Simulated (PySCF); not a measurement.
# Solver options tried on PbC (triplet), part 2 of 2

PySCF 2.14.0; each run moves one setting of the base script, with the edits that it forces. Earlier steps stand in the parts before.

### 6 DIIS space 12

Variant 4 changes DIIS space: default → 12.

The input, input.py:

```python
from pyscf import gto, scf, mp

mol = gto.M(
    atom='Pb 0 0 0; C 0 0 2',
    basis='def2-tzvp',
    ecp={'Pb': 'def2-tzvp'},
    charge=0,
    spin=2,
    verbose=4,
)
mf = scf.UHF(mol)
mf.diis_space = 12
mf.kernel()
mp.MP2(mf, frozen=5).kernel()
mf.dip_moment()
print('orbital energies (hartree):', [e[max(0, n-3):n+3].round(4) for e, n in zip(mf.mo_energy, mol.nelec)])
```

Run with:

```
> OMP_NUM_THREADS=1 python input.py
```

What it wrote:

```text
[... 27 set-up lines left out, the same as in an earlier log ...]
diis_space = 12
[... 8 set-up lines left out, the same as in an earlier log ...]
init E= -196.831888429412
[... the frontier-level lines of each cycle are left out ...]

cycle= 1 E= -228.67740351423  delta_E= -31.8  |g|= 1.46  |ddm|= 7.61
cycle= 2 E= -228.577604769938  delta_E= 0.0998  |g|=  1.4  |ddm|= 3.24
cycle= 3 E= -229.462437428189  delta_E= -0.885  |g|= 0.315  |ddm|= 1.52
cycle= 4 E= -229.517481224418  delta_E= -0.055  |g|= 0.152  |ddm|= 0.365
cycle= 5 E= -229.530899033165  delta_E= -0.0134  |g|= 0.0414  |ddm|= 0.154
cycle= 6 E= -229.53541896656  delta_E= -0.00452  |g|= 0.0277  |ddm|= 0.0962
cycle= 7 E= -229.539145729071  delta_E= -0.00373  |g|= 0.0279  |ddm|= 0.0765
cycle= 8 E= -229.540529698954  delta_E= -0.00138  |g|= 0.0286  |ddm|= 0.0254
cycle= 9 E= -229.535273707489  delta_E= 0.00526  |g|= 0.0233  |ddm|= 0.11
cycle= 10 E= -229.534403272291  delta_E= 0.00087  |g|= 0.0136  |ddm|= 0.14
cycle= 11 E= -229.534919402971  delta_E= -0.000516  |g|= 0.00933  |ddm|= 0.0794
cycle= 12 E= -229.535635528052  delta_E= -0.000716  |g|= 0.00638  |ddm|= 0.0535
cycle= 13 E= -229.536065230443  delta_E= -0.00043  |g|= 0.00291  |ddm|= 0.0684
cycle= 14 E= -229.536044226002  delta_E= 2.1e-05  |g|= 0.00217  |ddm|= 0.0213
cycle= 15 E= -229.536081023829  delta_E= -3.68e-05  |g|= 0.000466  |ddm|= 0.0201
cycle= 16 E= -229.536080900542  delta_E= 1.23e-07  |g|= 0.000271  |ddm|= 0.00338
cycle= 17 E= -229.536081478041  delta_E= -5.77e-07  |g|= 8.53e-05  |ddm|= 0.00265
cycle= 18 E= -229.536081480021  delta_E= -1.98e-09  |g|= 4.67e-05  |ddm|= 0.000407
cycle= 19 E= -229.536081487054  delta_E= -7.03e-09  |g|= 1.47e-05  |ddm|= 0.000202
cycle= 20 E= -229.536081487332  delta_E= -2.78e-10  |g|= 4.54e-06  |ddm|= 8.25e-05
Extra cycle  E= -229.536081487362  delta_E= -3e-11  |g|= 2.5e-06  |ddm|= 9.72e-06
converged SCF energy = -229.536081487362  <S^2> = 2.0835404  2S+1 = 3.055186

******** <class 'pyscf.mp.ump2.UMP2'> ********
nocc = (np.int64(10), np.int64(8)), nmo = (76, 76)
frozen orbitals 5
E(UMP2) = -230.035860530483  E_corr = -0.499779043121149
E(SCS-UMP2) = -229.988407329811  E_corr = -0.452325842449408
E_corr(same-spin) = -0.170087318418428
E_corr(oppo-spin) = -0.329691724702721
Dipole moment(X, Y, Z, Debye): -0.00000, -0.00000, -3.06687
orbital energies (hartree): [array([-0.3858, -0.3712, -0.272 ,  0.0108,  0.0526,  0.0896]), array([-0.7128, -0.4515, -0.2834, -0.0121,  0.0403,  0.0513])]
```

Run time: 2.7 s. Hardware: 1 thread of Arm Neoverse V2, shared host.

Result: E(SCF) = -229.536081 Eh (no change), 20 cycles, E(MP2) − E(SCF) = -0.49978 Eh, ⟨S²⟩ = 2.084, μ = 3.07 D (of the SCF density).

### 7 DIIS space 4

Variant 5 changes DIIS space: default → 4.

The input, input.py:

```python
from pyscf import gto, scf, mp

mol = gto.M(
    atom='Pb 0 0 0; C 0 0 2',
    basis='def2-tzvp',
    ecp={'Pb': 'def2-tzvp'},
    charge=0,
    spin=2,
    verbose=4,
)
mf = scf.UHF(mol)
mf.diis_space = 4
mf.kernel()
mp.MP2(mf, frozen=5).kernel()
mf.dip_moment()
print('orbital energies (hartree):', [e[max(0, n-3):n+3].round(4) for e, n in zip(mf.mo_energy, mol.nelec)])
```

Run with:

```
> OMP_NUM_THREADS=1 python input.py
```

What it wrote:

```text
[... 27 set-up lines left out, the same as in an earlier log ...]
diis_space = 4
[... 8 set-up lines left out, the same as in an earlier log ...]
init E= -196.831888429412
[... the frontier-level lines of each cycle are left out ...]

cycle= 1 E= -228.67740351423  delta_E= -31.8  |g|= 1.46  |ddm|= 7.61
cycle= 2 E= -228.577604769938  delta_E= 0.0998  |g|=  1.4  |ddm|= 3.24
cycle= 3 E= -229.462437428189  delta_E= -0.885  |g|= 0.315  |ddm|= 1.52
cycle= 4 E= -229.517481224418  delta_E= -0.055  |g|= 0.152  |ddm|= 0.365
cycle= 5 E= -229.530899033165  delta_E= -0.0134  |g|= 0.0414  |ddm|= 0.154
cycle= 6 E= -229.535403461919  delta_E= -0.0045  |g|= 0.0277  |ddm|= 0.0958
cycle= 7 E= -229.53908202421  delta_E= -0.00368  |g|= 0.0279  |ddm|= 0.0755
cycle= 8 E= -229.54034629831  delta_E= -0.00126  |g|= 0.0285  |ddm|= 0.0233
cycle= 9 E= -229.536635331298  delta_E= 0.00371  |g|= 0.0254  |ddm|= 0.0722
cycle= 10 E= -229.533839040123  delta_E= 0.0028  |g|= 0.019  |ddm|= 0.108
[... 20 lines of further cycles left out ...]
cycle= 31 E= -229.536081571957  delta_E= 5.88e-09  |g|= 8.85e-05  |ddm|= 3.41e-05
cycle= 32 E= -229.536081550845  delta_E= 2.11e-08  |g|= 8.33e-05  |ddm|= 0.00013
cycle= 33 E= -229.536081517861  delta_E= 3.3e-08  |g|= 7.33e-05  |ddm|= 0.00023
cycle= 34 E= -229.536081487348  delta_E= 3.05e-08  |g|= 5.93e-05  |ddm|= 0.00035
cycle= 35 E= -229.536081480564  delta_E= 6.78e-09  |g|= 4.75e-05  |ddm|= 0.000142
cycle= 36 E= -229.536081479531  delta_E= 1.03e-09  |g|= 3.31e-05  |ddm|= 0.000297
cycle= 37 E= -229.536081485044  delta_E= -5.51e-09  |g|= 1.81e-05  |ddm|= 0.000164
cycle= 38 E= -229.536081486825  delta_E= -1.78e-09  |g|= 1.41e-05  |ddm|= 9.39e-05
cycle= 39 E= -229.536081487887  delta_E= -1.06e-09  |g|= 9.33e-06  |ddm|= 6.67e-05
cycle= 40 E= -229.536081488267  delta_E= -3.8e-10  |g|= 8.93e-06  |ddm|= 2.42e-05
Extra cycle  E= -229.53608148861  delta_E= -3.42e-10  |g|= 9.76e-06  |ddm|= 1.87e-05
converged SCF energy = -229.53608148861  <S^2> = 2.0834396  2S+1 = 3.05512

******** <class 'pyscf.mp.ump2.UMP2'> ********
nocc = (np.int64(10), np.int64(8)), nmo = (76, 76)
frozen orbitals 5
E(UMP2) = -230.035866923022  E_corr = -0.499785434412164
E(SCS-UMP2) = -229.988413029708  E_corr = -0.452331541097954
E_corr(same-spin) = -0.170089592534588
E_corr(oppo-spin) = -0.329695841877576
Dipole moment(X, Y, Z, Debye): -0.00000,  0.00000, -3.06695
orbital energies (hartree): [array([-0.3858, -0.3712, -0.272 ,  0.0108,  0.0526,  0.0896]), array([-0.7128, -0.4515, -0.2833, -0.0121,  0.0403,  0.0513])]
```

Run time: 3.5 s. Hardware: 1 thread of Arm Neoverse V2, shared host.

Result: E(SCF) = -229.536081 Eh (no change), 40 cycles, E(MP2) − E(SCF) = -0.49979 Eh, ⟨S²⟩ = 2.083, μ = 3.07 D (of the SCF density).

### 8 Initial guess sap

Variant 6 changes initial guess: minao → sap.

The input, input.py:

```python
from pyscf import gto, scf, mp

mol = gto.M(
    atom='Pb 0 0 0; C 0 0 2',
    basis='def2-tzvp',
    ecp={'Pb': 'def2-tzvp'},
    charge=0,
    spin=2,
    verbose=4,
)
mf = scf.UHF(mol)
mf.init_guess = 'sap'
mf.kernel()
mp.MP2(mf, frozen=5).kernel()
mf.dip_moment()
print('orbital energies (hartree):', [e[max(0, n-3):n+3].round(4) for e, n in zip(mf.mo_energy, mol.nelec)])
```

Run with:

```
> OMP_NUM_THREADS=1 python input.py
```

What it wrote:

```text
[... 22 set-up lines left out, the same as in an earlier log ...]
initial guess = sap
[... 13 set-up lines left out, the same as in an earlier log ...]
Initial guess from superposition of atomic potentials (doi:10.1021/acs.jctc.8b01089)
This is the Gaussian fit version as described in doi:10.1063/5.0004046.
Found SAP basis sapgrasplarge
[... 1 set-up line left out, the same as in an earlier log ...]
WARN: SAP basis coefficients must be equal or closeto total electronic charge: -88.0 !≃ 28
Check fails with value 60.0
[... 1 set-up line left out, the same as in an earlier log ...]
[... the frontier-level lines of each cycle are left out ...]
init E= -48.6520711054504

cycle= 1 E= -198.007094191241  delta_E= -149  |g|= 5.91  |ddm|=  554

cycle= 2 E= -162.442701454443  delta_E= 35.6  |g|= 8.87  |ddm|= 92.3

cycle= 3 E= -227.434226346563  delta_E=  -65  |g|= 1.29  |ddm|=   84

cycle= 4 E= -226.58524829745  delta_E= 0.849  |g|= 2.24  |ddm|= 5.33
cycle= 5 E= -228.551346539769  delta_E= -1.97  |g|= 1.19  |ddm|=  1.1
cycle= 6 E= -229.326714932521  delta_E= -0.775  |g|= 0.522  |ddm|= 1.03
cycle= 7 E= -229.52409513372  delta_E= -0.197  |g|= 0.0888  |ddm|= 0.636
cycle= 8 E= -229.535471295885  delta_E= -0.0114  |g|= 0.0356  |ddm|= 0.179
cycle= 9 E= -229.538834375078  delta_E= -0.00336  |g|= 0.0298  |ddm|= 0.0829
cycle= 10 E= -229.542255037814  delta_E= -0.00342  |g|= 0.0297  |ddm|= 0.0669
[... 5 lines of further cycles left out ...]
cycle= 16 E= -229.53601227975  delta_E= -0.000295  |g|= 0.0031  |ddm|= 0.0382
cycle= 17 E= -229.536072029549  delta_E= -5.97e-05  |g|= 0.00156  |ddm|= 0.0211
cycle= 18 E= -229.536082538855  delta_E= -1.05e-05  |g|= 0.000732  |ddm|= 0.00781
cycle= 19 E= -229.536081385731  delta_E= 1.15e-06  |g|= 0.000343  |ddm|= 0.00418
cycle= 20 E= -229.536081388046  delta_E= -2.32e-09  |g|= 0.000227  |ddm|= 0.00198
cycle= 21 E= -229.53608145738  delta_E= -6.93e-08  |g|= 0.000121  |ddm|= 0.000653
cycle= 22 E= -229.536081479442  delta_E= -2.21e-08  |g|= 4.22e-05  |ddm|= 0.000719
cycle= 23 E= -229.536081485957  delta_E= -6.52e-09  |g|= 2.01e-05  |ddm|= 0.000235
cycle= 24 E= -229.536081487111  delta_E= -1.15e-09  |g|= 7.97e-06  |ddm|= 0.000118
cycle= 25 E= -229.536081487437  delta_E= -3.26e-10  |g|= 2.59e-06  |ddm|= 5.06e-05
Extra cycle  E= -229.536081487463  delta_E= -2.61e-11  |g|= 2.5e-06  |ddm|= 5.76e-06
converged SCF energy = -229.536081487463  <S^2> = 2.0835716  2S+1 = 3.0552064

******** <class 'pyscf.mp.ump2.UMP2'> ********
nocc = (np.int64(10), np.int64(8)), nmo = (76, 76)
frozen orbitals 5
E(UMP2) = -230.03585814054  E_corr = -0.499776653077292
E(SCS-UMP2) = -229.988405262457  E_corr = -0.452323774994219
E_corr(same-spin) = -0.170086394652152
E_corr(oppo-spin) = -0.32969025842514
Dipole moment(X, Y, Z, Debye):  0.00000, -0.00000, -3.06679
orbital energies (hartree): [array([-0.3858, -0.3712, -0.272 ,  0.0108,  0.0526,  0.0896]), array([-0.7128, -0.4515, -0.2834, -0.0121,  0.0403,  0.0513])]
```

Wall time 2.8 s (1 thread of Arm Neoverse V2, shared host).

Result: E(SCF) = -229.536081 Eh (no change), 25 cycles, E(MP2) − E(SCF) = -0.49978 Eh, ⟨S²⟩ = 2.084, μ = 3.07 D (of the SCF density).

### 9 All runs together

What follows sums up all 2 parts.

| run | E(SCF) (hartree) | from base (eV) | cycles | gap, α spin (eV) | SCF dipole (D) | after the SCF |
| --- | --- | --- | --- | --- | --- | --- |
| base | -229.536081 | 0 | 21 | 7.70 | 3.07 | MP2 correlation -13.600 eV, core frozen |
| smearing width 0.05 hartree | -229.275623 | not comparable | 21 | n/a | 3.06 | n/a |
| second-order solver on | -229.569394 | -0.9065 | 4 macro | 10.45 | 1.87 | MP2 correlation -12.447 eV, core frozen |
| initial guess atom | -229.536081 | 0.0000 | 18 | 7.70 | 3.07 | MP2 correlation -13.600 eV, core frozen |
| DIIS space 12 | -229.536081 | 0.0000 | 20 | 7.70 | 3.07 | MP2 correlation -13.600 eV, core frozen |
| DIIS space 4 | -229.536081 | 0.0000 | 40 | 7.70 | 3.07 | MP2 correlation -13.600 eV, core frozen |
| initial guess sap | -229.536081 | 0.0000 | 25 | 7.70 | 3.07 | MP2 correlation -13.600 eV, core frozen |

Wall time on 1 thread of Arm Neoverse V2, shared host, start-up included: base 2.6 s; smearing width 0.05 hartree 2.2 s; second-order solver on 3.6 s; initial guess atom 2.6 s; DIIS space 12 2.7 s; DIIS space 4 3.5 s; initial guess sap 2.8 s.

Distance from each run's final energy (log10 hartree) by cycle:

| run | cycle 1 | cycle 2 | cycle 3 | cycle 5 | cycle 8 | cycle 12 |
| --- | --- | --- | --- | --- | --- | --- |
| base | -0.1 | 0.0 | -1.1 | -2.3 | -2.4 | -3.2 |
| smearing width 0.05 hartree | -0.1 | 0.2 | -0.6 | -2.2 | -2.2 | -4.2 |
| second-order solver on | -1.0 | -2.8 | < -11 | done | done | done |
| initial guess atom | -1.1 | -1.1 | -2.1 | -2.8 | -2.7 | -4.9 |
| DIIS space 12 | -0.1 | 0.0 | -1.1 | -2.3 | -2.4 | -3.4 |
| DIIS space 4 | -0.1 | 0.0 | -1.1 | -2.3 | -2.4 | -3.0 |
| initial guess sap | 1.5 | 1.8 | 0.3 | 0.0 | -3.2 | -2.7 |

In words: With initial guess atom or DIIS space 12 or DIIS space 4 or initial guess sap the SCF ends at the base energy. With second-order solver on the SCF ends in another solution, 0.91 eV lower: the path to self-consistency decides the state here. The base needs 21 cycles and the run with DIIS space 4 needs 40.
